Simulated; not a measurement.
Relaxation of a periodic cell of 23 atoms, Ta12N10O (host TaN, host structure P-62m, dopant O, one N atom removed), to a largest force component of 0.03 eV/Å in at most 60 steps.

Theory: DFT PBE, scalar-relativistic, plane waves, PAW. Settings: PAW set soft_1, cutoff 420 eV, k mesh 3x2x3, fermi-dirac smearing 0.05 eV, no spin polarisation.

```xyz
23
Lattice="-2.5980 -4.4999 0.0000 7.7940 -4.4999 0.0000 0.0000 0.0000 5.8220" Properties=species:S:1:pos:R:3:forces:R:3
Ta 2.598 -1.500 1.456 0.56 -0.43 0.09
Ta 5.196 -3.000 1.456 -0.04 0.15 -0.31
Ta 2.598 -4.500 0.000 0.00 -0.23 0.00
N 4.639 -4.500 0.000 0.34 0.21 0.00
O -0.557 -4.500 0.000 -0.36 -0.04 0.00
N 1.577 -2.732 0.000 -0.22 0.51 0.00
Ta 2.598 -1.500 4.367 0.56 -0.43 -0.09
Ta 5.196 -3.000 4.367 -0.04 0.15 0.31
Ta 2.598 -4.500 2.911 -0.28 -0.44 0.00
N 4.639 -4.500 2.911 0.22 -0.14 0.00
N 1.577 -6.268 2.911 -0.32 -0.31 0.00
N 1.577 -2.732 2.911 -0.21 0.14 0.00
Ta 5.196 -6.000 1.456 -0.42 0.03 -0.16
Ta 0.000 -3.000 1.456 0.60 0.39 0.67
Ta 0.000 0.000 0.000 -0.69 0.15 0.00
N -1.021 -1.768 0.000 0.01 -0.17 0.00
N 4.175 -7.232 0.000 -0.21 -0.19 0.00
Ta 5.196 -6.000 4.367 -0.42 0.03 0.16
Ta 0.000 -3.000 4.367 0.60 0.39 -0.67
Ta 0.000 0.000 2.911 0.09 0.21 0.00
N -0.557 -4.500 2.911 -0.08 0.17 0.00
N -1.021 -1.768 2.911 0.09 -0.15 0.00
N 4.175 -7.232 2.911 0.19 -0.01 0.00
```

Problem. Where does it end, and by what steps?

Solution. It converged. Limits of this set-up: coarse k mesh, no spin, though dangling bonds at a vacancy may carry it, a small cell, in which the defect meets its images. After 4 steps the energy has fallen by 0.143 eV; N6 moved furthest, 0.06 Å.

```tsv
step	energy less start (eV)	largest force component (eV/Å)	accepted
0	0.0000	0.691	yes
1	-0.1000	0.548	yes
2	-0.1381	0.201	yes
3	-0.1424	0.075	yes
4	-0.1431	0.022	yes
```

```xyz
23
Lattice="-2.5980 -4.4999 0.0000 7.7940 -4.4999 0.0000 0.0000 0.0000 5.8220" Properties=species:S:1:pos:R:3
Ta 2.652 -1.496 1.447
Ta 5.175 -3.025 1.452
Ta 2.591 -4.470 0.000
N 4.648 -4.515 0.000
O -0.593 -4.469 0.000
N 1.588 -2.675 0.000
Ta 2.652 -1.496 4.375
Ta 5.175 -3.025 4.370
Ta 2.582 -4.528 2.911
N 4.635 -4.528 2.911
N 1.571 -6.308 2.911
N 1.594 -2.716 2.911
Ta 5.171 -6.016 1.449
Ta 0.040 -2.969 1.473
Ta -0.043 0.001 0.000
N -1.031 -1.784 0.000
N 4.132 -7.243 0.000
Ta 5.171 -6.016 4.373
Ta 0.040 -2.969 4.349
Ta 0.010 0.008 2.911
N -0.537 -4.485 2.911
N -1.019 -1.763 2.911
N 4.178 -7.243 2.911
```

Whether the end is a true minimum wasn't checked by a vibrational analysis.

The run took 26 s on 4 threads of Arm Neoverse V2 (shared host), peak memory 0.97 GiB.
